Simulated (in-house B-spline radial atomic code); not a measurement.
**No⁴⁺: ionisation energy by several methods**

Wanted: one ionisation energy, No⁴⁺ to configuration [Rn] 5f11, up the ladder of functionals.

The numbers are computed with in-house B-spline radial atomic code version 1 (non-relativistic, several functionals, spin-polarised, exact exchange averaged over the configuration; spherical all-electron atom at the radial basis limit), except any that are marked as measured or tabulated.

## Step 1: The system

| Quantity | Value |
| --- | --- |
| element | nobelium (Z = 102) |
| charge | +4 |
| electrons | 98 |
| configuration | [Rn] 5f12 |
| nucleus | point |

The outer shells:

[Rn] 5f12
```
[Rn] core
5f [↑↓][↑↓][↑↓][↑↓][↑↓][↑ ][↑ ]
```

Where spins are not typed, each open shell is filled with up spins first.

## Step 2: r2SCAN0, a global hybrid

Input settings:

```ini
Z = 102
electrons = 98.0
configuration = [Rn] 5f12
hamiltonian = nr
method = r2scan0
spin_polarised = True
exact_exchange = averaged over the configuration
```

The run is started by

```bash
$ python run_scf.py task.json out
```

task.json lists these runs, among others, and the program works through them in turn.

Results of the run (chosen fields of its result record, rounded):

```text
{
  "status": "converged",
  "scf [iteration, energy, orbital gradient]": [
    [1, -32791.415766, 0.236],
    [2, -32791.435772, 0.00384],
    [3, -32791.4358541, 0.00202],
    [4, -32791.4358604, 0.000931],
    [5, -32791.435862, 5.16e-05],
    [6, -32791.4358621, 1.64e-05],
    [7, -32791.4358621, 6.32e-06],
    [8, -32791.4358621, 1.87e-06],
    [9, -32791.4358621, 2.02e-07]
  ],
  "energy [hartree]": {"total": -32791.4358621, "kinetic": 32785.5749855, "nuclear": -77662.5824911, "coulomb": 12601.1596232, "exact_exchange": -127.330179773, "xc": -388.257799915},
  "orbitals [hartree, bohr; first row names the columns]": [
    ["name", "occ", "eps", "<r>", "<r^2>", "<1/r>", "r_max", "density_at_nucleus", "spin_orbit_zeta"],
    ["1s up", 1.0, -4585.724, 0.014816, 0.00029319, 101.43, 0.0098413, 334050.0, "-"],
    ["1s down", 1.0, -4585.724, 0.014816, 0.00029319, 101.43, 0.0098413, 334050.0, "-"],
    ["2s up", 1.0, -816.1785, 0.061755, 0.0044657, 24.174, 0.05307, 37919.0, "-"],
    ["2s down", 1.0, -816.17706, 0.061755, 0.0044657, 24.174, 0.05307, 37920.0, "-"],
    ["2p up", 3.0, -792.07113, 0.052031, 0.0032719, 24.208, 0.041042, "-", 103.18],
    ["2p down", 3.0, -792.07019, 0.052031, 0.0032719, 24.208, 0.041042, "-", 103.18],
    ["3s up", 1.0, -214.90996, 0.15246, 0.026466, 9.6183, 0.14243, 8970.7, "-"],
    ["3s down", 1.0, -214.88199, 0.15246, 0.026465, 9.6187, 0.14243, 8971.4, "-"],
    ["3p up", 3.0, -202.86932, 0.14427, 0.024038, 9.5797, 0.13322, "-", 23.87],
    ["3p down", 3.0, -202.84292, 0.14427, 0.024037, 9.5801, 0.13321, "-", 23.873],
    ["3d up", 5.0, -180.45739, 0.12455, 0.018027, 9.5342, 0.10349, "-", 4.0501],
    ["3d down", 5.0, -180.43603, 0.12454, 0.018025, 9.5348, 0.10348, "-", 4.0507],
    ["4s up", 1.0, -58.843325, 0.3188, 0.11422, 4.4581, 0.30623, 2526.0, "-"],
    ["4s down", 1.0, -58.837696, 0.31877, 0.1142, 4.4582, 0.30624, 2525.9, "-"],
    ["4p up", 3.0, -53.043901, 0.31673, 0.11352, 4.3829, 0.30217, "-", 6.5049],
    ["4p down", 3.0, -53.037022, 0.31671, 0.11349, 4.3829, 0.30218, "-", 6.5044],
    ["4d up", 5.0, -42.211144, 0.3097, 0.10992, 4.2422, 0.28861, "-", 1.0214],
    ["4d down", 5.0, -42.200843, 0.30967, 0.10988, 4.2422, 0.28862, "-", 1.0212],
    ["5s up", 1.0, -14.50795, 0.642, 0.45963, 2.1212, 0.61377, 678.98, "-"],
    ["5s down", 1.0, -14.428765, 0.64148, 0.45892, 2.1235, 0.61336, 680.72, "-"],
    ["5p up", 3.0, -12.085651, 0.66316, 0.49255, 2.0337, 0.62745, "-", 1.6539],
    ["5p down", 3.0, -12.001062, 0.66261, 0.49179, 2.0359, 0.62697, "-", 1.6583],
    ["4f up", 7.0, -27.083168, 0.29032, 0.097371, 4.0371, 0.24036, "-", 0.22859],
    ["4f down", 7.0, -27.060241, 0.29039, 0.097413, 4.0361, 0.24045, "-", 0.22842],
    ["5d up", 5.0, -7.7590626, 0.71813, 0.58402, 1.8418, 0.65925, "-", 0.22349],
    ["5d down", 5.0, -7.661048, 0.71775, 0.58357, 1.8434, 0.65863, "-", 0.22398],
    ["6s up", 1.0, -3.2368729, 1.4157, 2.2282, 0.90867, 1.2995, 128.51, "-"],
    ["6s down", 1.0, -3.2035698, 1.4242, 2.2548, 0.90134, 1.3047, 125.55, "-"],
    ["6p up", 3.0, -2.4935453, 1.5515, 2.6851, 0.82253, 1.403, "-", 0.27174],
    ["6p down", 3.0, -2.4680987, 1.5618, 2.7199, 0.81528, 1.4097, "-", 0.26459],
    ["5f up", 7.0, -2.5197909, 0.90996, 0.97584, 1.4293, 0.74572, "-", 0.031062],
    ["5f down", 5.0, -2.4477927, 0.91492, 0.98886, 1.4246, 0.74582, "-", 0.030933]
  ],
  "sum_r [bohr^k]": {"-1": 761.3979, "1": 48.14544, "2": 45.96121},
  "density_at_nucleus [bohr^-3]": 768553.0,
  "spin_density_at_nucleus [bohr^-3]": 0.34072,
  "mass_velocity [hartree]": -9391.555,
  "darwin [hartree]": 6557.292,
  "radius_at_0.001 [bohr]": 3.176,
  "radius_enclosing_fraction [bohr]": {"0.5": 0.3181, "0.9": 1.15, "0.99": 2.137},
  "slater [hartree]": {
    "F0(6p up,6p up)": 0.57974,
    "F2(6p up,6p up)": 0.32069,
    "F0(6p up,6p down)": 0.57788,
    "F2(6p up,6p down)": 0.31985,
    "F0(6p up,5f up)": 0.68381,
    "F2(6p up,5f up)": 0.26547,
    "G2(6p up,5f up)": 0.12651,
    "G4(6p up,5f up)": 0.10042,
    "F0(6p up,5f down)": 0.68302,
    "F2(6p up,5f down)": 0.26596,
    "F0(6p down,6p down)": 0.57604,
    "F2(6p down,6p down)": 0.31904,
    "F0(6p down,5f up)": 0.68009,
    "F2(6p down,5f up)": 0.26277,
    "F0(6p down,5f down)": 0.67931,
    "F2(6p down,5f down)": 0.26327,
    "G2(6p down,5f down)": 0.1267,
    "G4(6p down,5f down)": 0.10017,
    "F0(5f up,5f up)": 0.99476,
    "F2(5f up,5f up)": 0.50391,
    "F4(5f up,5f up)": 0.33314,
    "F6(5f up,5f up)": 0.24628,
    "F0(5f up,5f down)": 0.99232,
    "F2(5f up,5f down)": 0.50202,
    "F4(5f up,5f down)": 0.3317,
    "F6(5f up,5f down)": 0.24514,
    "F0(5f down,5f down)": 0.98989,
    "F2(5f down,5f down)": 0.50015,
    "F4(5f down,5f down)": 0.33027,
    "F6(5f down,5f down)": 0.24402
  },
  "ionisation_energy [hartree]": 2.67517388
}
```

It took 1.2 s on 1 thread, shared host.

The run also solves the next ion with the same method; the record keeps the difference, ionisation_energy. radius_at_0.001 is where the density falls to 0.001 electrons per bohr³. Meta-GGA runs start from a PBE run whose iterations are not counted.

Radial density 4πr²n(r) and radial functions P(r) = rR(r):

```csv
r (bohr),4πr²n,6p down,5f down
0.00139,14.05,0.0020,0.0000
0.00215,28.80,0.0046,0.0000
0.00333,54.36,0.0103,0.0000
0.00514,89.88,0.0224,0.0000
0.00795,123.3,0.0461,0.0001
0.0123,132.4,0.0872,0.0005
0.0190,124.2,0.1423,0.0024
0.0294,154.1,0.1779,0.0109
0.0454,193.6,0.1128,0.0429
0.0702,169.0,-0.1008,0.1409
0.108,192.0,-0.2449,0.3520
0.168,143.8,0.0529,0.5986
0.259,149.3,0.3379,0.4793
0.401,69.44,-0.2016,-0.2885
0.619,57.03,-0.4306,-1.0633
0.957,27.88,0.4859,-1.0225
1.48,10.95,0.9538,-0.5098
2.29,1.851,0.4813,-0.1355
3.54,0.03753,0.0748,-0.0146
5.47,3.443e-05,0.0024,-0.0004
```

Clear maxima of the radial density (full grid of the record): 0.012, 0.045, 0.11, 0.26, 0.62 bohr.

## Step 3: B97-1, a global hybrid

Changes to the settings of step 2:

```diff
@@ -4,3 +4,3 @@
 hamiltonian = nr
-method = r2scan0
+method = b97_1
 spin_polarised = True
```

Results of the run:

```text
{
  "status": "converged",
  "iterations": 10,
  "energy [hartree]": {"total": -32791.0597634, "kinetic": 32784.6689498, "nuclear": -77662.0667701, "coulomb": 12601.5310107, "exact_exchange": -106.941047834, "xc": -408.251905949},
  "orbitals [hartree, bohr; first row names the columns]": [
    ["name", "occ", "eps", "<r>"],
    ["1s up", 1.0, -4581.3496, 0.014815],
    ["1s down", 1.0, -4581.3495, 0.014815],
    ["2s up", 1.0, -814.16851, 0.061758],
    ["2s down", 1.0, -814.16637, 0.061758],
    ["2p up", 3.0, -790.347, 0.052024],
    ["2p down", 3.0, -790.3457, 0.052024],
    ["3s up", 1.0, -213.91961, 0.15252],
    ["3s down", 1.0, -213.8999, 0.15252],
    ["3p up", 3.0, -202.00081, 0.14429],
    ["3p down", 3.0, -201.98168, 0.14429],
    ["3d up", 5.0, -179.80366, 0.1245],
    ["3d down", 5.0, -179.78711, 0.1245],
    ["4s up", 1.0, -58.286563, 0.31942],
    ["4s down", 1.0, -58.276074, 0.31937],
    ["4p up", 3.0, -52.570049, 0.31722],
    ["4p down", 3.0, -52.559057, 0.31717],
    ["4d up", 5.0, -41.879682, 0.30992],
    ["4d down", 5.0, -41.867277, 0.30987],
    ["5s up", 1.0, -14.24531, 0.6413],
    ["5s down", 1.0, -14.185568, 0.64098],
    ["5p up", 3.0, -11.866422, 0.66243],
    ["5p down", 3.0, -11.802743, 0.66207],
    ["4f up", 7.0, -26.904265, 0.29033],
    ["4f down", 7.0, -26.884276, 0.29036],
    ["5d up", 5.0, -7.6184301, 0.71745],
    ["5d down", 5.0, -7.5440014, 0.71714],
    ["6s up", 1.0, -3.1805792, 1.4129],
    ["6s down", 1.0, -3.1514943, 1.4196],
    ["6p up", 3.0, -2.4578223, 1.5529],
    ["6p down", 3.0, -2.4351422, 1.5614],
    ["5f up", 7.0, -2.4767347, 0.91225],
    ["5f down", 5.0, -2.4225432, 0.9159]
  ],
  "sum_r [bohr^k]": {"-1": 761.3928, "1": 48.15628, "2": 46.00857},
  "ionisation_energy [hartree]": 2.6710428
}
```

It took 0.98 s on 1 thread, shared host.

## Step 4: BHandHLYP, a global hybrid

Changes to the settings of step 3:

```diff
@@ -4,3 +4,3 @@
 hamiltonian = nr
-method = b97_1
+method = bhandhlyp
 spin_polarised = True
```

Results of the run:

```text
{
  "status": "converged",
  "iterations": 11,
  "energy [hartree]": {"total": -32791.4635553, "kinetic": 32786.5725787, "nuclear": -77664.0331554, "coulomb": 12601.399543, "exact_exchange": -254.658994687, "xc": -260.743526945},
  "orbitals [hartree, bohr; first row names the columns]": [
    ["name", "occ", "eps", "<r>"],
    ["1s up", 1.0, -4589.8425, 0.014814],
    ["1s down", 1.0, -4589.8426, 0.014814],
    ["2s up", 1.0, -817.74048, 0.06175],
    ["2s down", 1.0, -817.73814, 0.06175],
    ["2p up", 3.0, -793.60239, 0.052028],
    ["2p down", 3.0, -793.60096, 0.052028],
    ["3s up", 1.0, -215.72998, 0.15246],
    ["3s down", 1.0, -215.70493, 0.15246],
    ["3p up", 3.0, -203.65286, 0.14427],
    ["3p down", 3.0, -203.62764, 0.14427],
    ["3d up", 5.0, -181.21832, 0.12454],
    ["3d down", 5.0, -181.19448, 0.12453],
    ["4s up", 1.0, -59.273039, 0.31894],
    ["4s down", 1.0, -59.263669, 0.3189],
    ["4p up", 3.0, -53.458337, 0.31681],
    ["4p down", 3.0, -53.448186, 0.31677],
    ["4d up", 5.0, -42.601744, 0.30963],
    ["4d down", 5.0, -42.589313, 0.30957],
    ["5s up", 1.0, -14.724773, 0.64156],
    ["5s down", 1.0, -14.641638, 0.64108],
    ["5p up", 3.0, -12.284889, 0.66285],
    ["5p down", 3.0, -12.193434, 0.66235],
    ["4f up", 7.0, -27.403574, 0.29012],
    ["4f down", 7.0, -27.377127, 0.29025],
    ["5d up", 5.0, -7.9215453, 0.71829],
    ["5d down", 5.0, -7.8069518, 0.71793],
    ["6s up", 1.0, -3.3077287, 1.4192],
    ["6s down", 1.0, -3.2757883, 1.4259],
    ["6p up", 3.0, -2.537679, 1.5591],
    ["6p down", 3.0, -2.5119725, 1.5682],
    ["5f up", 7.0, -2.6102265, 0.90862],
    ["5f down", 5.0, -2.5433202, 0.91323]
  ],
  "sum_r [bohr^k]": {"-1": 761.4121, "1": 48.17134, "2": 46.09212},
  "ionisation_energy [hartree]": 2.65310194
}
```

It took 1.1 s on 1 thread, shared host.

## Step 5: ωB97X, a range-separated hybrid

Changes to the settings of step 4:

```diff
@@ -4,3 +4,3 @@
 hamiltonian = nr
-method = bhandhlyp
+method = wb97x
 spin_polarised = True
```

Results of the run:

```text
{
  "status": "converged",
  "iterations": 11,
  "energy [hartree]": {"total": -32792.0693674, "kinetic": 32786.3480209, "nuclear": -77664.5891996, "coulomb": 12602.2248789, "exact_exchange": -93.8923926118, "xc": -422.160675014},
  "orbitals [hartree, bohr; first row names the columns]": [
    ["name", "occ", "eps", "<r>"],
    ["1s up", 1.0, -4580.3068, 0.014814],
    ["1s down", 1.0, -4580.3068, 0.014814],
    ["2s up", 1.0, -813.6926, 0.061757],
    ["2s down", 1.0, -813.69072, 0.061757],
    ["2p up", 3.0, -789.91661, 0.052021],
    ["2p down", 3.0, -789.91549, 0.052021],
    ["3s up", 1.0, -213.72951, 0.15252],
    ["3s down", 1.0, -213.70993, 0.15252],
    ["3p up", 3.0, -201.83569, 0.14428],
    ["3p down", 3.0, -201.81703, 0.14428],
    ["3d up", 5.0, -179.67415, 0.1245],
    ["3d down", 5.0, -179.6587, 0.12449],
    ["4s up", 1.0, -58.251907, 0.31937],
    ["4s down", 1.0, -58.243836, 0.31933],
    ["4p up", 3.0, -52.549508, 0.31716],
    ["4p down", 3.0, -52.540866, 0.31713],
    ["4d up", 5.0, -41.882401, 0.30988],
    ["4d down", 5.0, -41.872064, 0.30983],
    ["5s up", 1.0, -14.306972, 0.64147],
    ["5s down", 1.0, -14.249, 0.64112],
    ["5p up", 3.0, -11.93833, 0.66253],
    ["5p down", 3.0, -11.876914, 0.66214],
    ["4f up", 7.0, -26.94107, 0.29031],
    ["4f down", 7.0, -26.923243, 0.29033],
    ["5d up", 5.0, -7.7082972, 0.7175],
    ["5d down", 5.0, -7.6365464, 0.71709],
    ["6s up", 1.0, -3.2872035, 1.4167],
    ["6s down", 1.0, -3.2587406, 1.4236],
    ["6p up", 3.0, -2.5549345, 1.5528],
    ["6p down", 3.0, -2.5328894, 1.5615],
    ["5f up", 7.0, -2.5820069, 0.91092],
    ["5f down", 5.0, -2.5271554, 0.91462]
  ],
  "sum_r [bohr^k]": {"-1": 761.4175, "1": 48.148, "2": 45.98547},
  "ionisation_energy [hartree]": 2.66550283
}
```

It took 6.2 s on 1 thread, shared host.

## Step 6: TPSSh, a global hybrid

Changes to the settings of step 5:

```diff
@@ -4,3 +4,3 @@
 hamiltonian = nr
-method = wb97x
+method = tpssh
 spin_polarised = True
```

Results of the run:

```text
{
  "status": "converged",
  "iterations": 8,
  "energy [hartree]": {"total": -32790.0805833, "kinetic": 32784.2248283, "nuclear": -77659.9638819, "coulomb": 12599.9436617, "exact_exchange": -50.9234397632, "xc": -463.361751611},
  "orbitals [hartree, bohr; first row names the columns]": [
    ["name", "occ", "eps", "<r>"],
    ["1s up", 1.0, -4580.3802, 0.014812],
    ["1s down", 1.0, -4580.3803, 0.014812],
    ["2s up", 1.0, -813.04872, 0.06175],
    ["2s down", 1.0, -813.04767, 0.06175],
    ["2p up", 3.0, -789.19561, 0.05202],
    ["2p down", 3.0, -789.19497, 0.05202],
    ["3s up", 1.0, -213.31031, 0.15249],
    ["3s down", 1.0, -213.29175, 0.15249],
    ["3p up", 3.0, -201.40054, 0.14428],
    ["3p down", 3.0, -201.38313, 0.14427],
    ["3d up", 5.0, -179.24308, 0.1245],
    ["3d down", 5.0, -179.22921, 0.1245],
    ["4s up", 1.0, -58.016749, 0.31921],
    ["4s down", 1.0, -58.0117, 0.31918],
    ["4p up", 3.0, -52.302971, 0.31707],
    ["4p down", 3.0, -52.296964, 0.31705],
    ["4d up", 5.0, -41.629024, 0.30989],
    ["4d down", 5.0, -41.620544, 0.30986],
    ["5s up", 1.0, -14.122943, 0.64166],
    ["5s down", 1.0, -14.0669, 0.6413],
    ["5p up", 3.0, -11.755408, 0.66268],
    ["5p down", 3.0, -11.696116, 0.6623],
    ["4f up", 7.0, -26.701862, 0.2904],
    ["4f down", 7.0, -26.685622, 0.29041],
    ["5d up", 5.0, -7.531642, 0.71725],
    ["5d down", 5.0, -7.4650367, 0.717],
    ["6s up", 1.0, -3.1375718, 1.4141],
    ["6s down", 1.0, -3.1094703, 1.4204],
    ["6p up", 3.0, -2.4313452, 1.5535],
    ["6p down", 3.0, -2.4092133, 1.5614],
    ["5f up", 7.0, -2.4300696, 0.91283],
    ["5f down", 5.0, -2.3740854, 0.91686]
  ],
  "sum_r [bohr^k]": {"-1": 761.3722, "1": 48.16829, "2": 46.03567},
  "ionisation_energy [hartree]": 2.6738742
}
```

Wall time 1.2 s (1 thread, shared host).

## Step 7: M06-2X, a global hybrid

Changes to the settings of step 6:

```diff
@@ -4,3 +4,3 @@
 hamiltonian = nr
-method = tpssh
+method = m062x
 spin_polarised = True
```

Results of the run:

```text
{
  "status": "converged",
  "iterations": 9,
  "energy [hartree]": {"total": -32793.9922869, "kinetic": 32787.8407369, "nuclear": -77668.232863, "coulomb": 12604.3321084, "exact_exchange": -275.0027267, "xc": -242.929542536},
  "orbitals [hartree, bohr; first row names the columns]": [
    ["name", "occ", "eps", "<r>"],
    ["1s up", 1.0, -4589.1594, 0.014818],
    ["1s down", 1.0, -4589.1593, 0.014818],
    ["2s up", 1.0, -817.00922, 0.061777],
    ["2s down", 1.0, -817.00679, 0.061777],
    ["2p up", 3.0, -793.47296, 0.052015],
    ["2p down", 3.0, -793.4715, 0.052015],
    ["3s up", 1.0, -215.37337, 0.15262],
    ["3s down", 1.0, -215.35899, 0.15262],
    ["3p up", 3.0, -203.48863, 0.14432],
    ["3p down", 3.0, -203.47148, 0.14432],
    ["3d up", 5.0, -181.14958, 0.12452],
    ["3d down", 5.0, -181.12912, 0.12451],
    ["4s up", 1.0, -59.038395, 0.3199],
    ["4s down", 1.0, -59.026167, 0.31987],
    ["4p up", 3.0, -53.325267, 0.31744],
    ["4p down", 3.0, -53.313026, 0.3174],
    ["4d up", 5.0, -42.563714, 0.30988],
    ["4d down", 5.0, -42.551361, 0.30982],
    ["5s up", 1.0, -14.587832, 0.64167],
    ["5s down", 1.0, -14.526187, 0.64152],
    ["5p up", 3.0, -12.193375, 0.66289],
    ["5p down", 3.0, -12.122484, 0.66269],
    ["4f up", 7.0, -27.433364, 0.29011],
    ["4f down", 7.0, -27.409778, 0.29025],
    ["5d up", 5.0, -7.8846214, 0.7191],
    ["5d down", 5.0, -7.7873116, 0.71886],
    ["6s up", 1.0, -3.3647749, 1.4069],
    ["6s down", 1.0, -3.330658, 1.4134],
    ["6p up", 3.0, -2.5807302, 1.5407],
    ["6p down", 3.0, -2.5520066, 1.5504],
    ["5f up", 7.0, -2.6222968, 0.91208],
    ["5f down", 5.0, -2.5687781, 0.91528]
  ],
  "sum_r [bohr^k]": {"-1": 761.4533, "1": 48.09131, "2": 45.75663},
  "ionisation_energy [hartree]": 2.66241024
}
```

It took 1.2 s on 1 thread, shared host.

## Step 8: All methods side by side

| method | rung | total energy (hartree) | ΔSCF (eV) | −ε highest (eV) | ΔSCF less tabulated (eV) |
| --- | --- | --- | --- | --- | --- |
| r2SCAN0 | global hybrid | -32791.4359 | 72.795 | 66.608 (5f down) | +12.795 |
| B97-1 | global hybrid | -32791.0598 | 72.683 | 65.921 (5f down) | +12.683 |
| BHandHLYP | global hybrid | -32791.4636 | 72.195 | 68.354 (6p down) | +12.195 |
| TPSSh | global hybrid | -32790.0806 | 72.760 | 64.602 (5f down) | +12.760 |
| M06-2X | global hybrid | -32793.9923 | 72.448 | 69.444 (6p down) | +12.448 |
| ωB97X | range-separated hybrid | -32792.0694 | 72.532 | 68.767 (5f down) | +12.532 |

The tabulated ionisation energy is 60 ± 1.9 eV (tabulated theoretical; NIST Atomic Spectra Database). BHandHLYP comes nearest (+12.195 eV) and r2SCAN0 is farthest (+12.795 eV, 21 %). All methods miss on the same side by much the same amount, which points to something that they share. These runs lack relativity altogether, which can outweigh the gaps between the methods, so the nearest may be so by luck. These runs leave out relativity, which matters at this nuclear charge. Open shells are averaged (over orientations, and over spins where the run is restricted), while tables refer to the lowest levels. ΔSCF removes a 5f electron, which is not the highest level in every run, so the two columns can refer to different electrons.

What each method cost (CPU seconds, one thread, shared host; runs marked * also made radial tables):

| method | CPU time | miss (eV) |
| --- | --- | --- |
| B97-1* | 0.98 s | +12.683 |
| BHandHLYP* | 1.1 s | +12.195 |
| TPSSh | 1.2 s | +12.760 |
| M06-2X | 1.2 s | +12.448 |
| r2SCAN0* | 1.2 s | +12.795 |
| ωB97X* | 6.2 s | +12.532 |
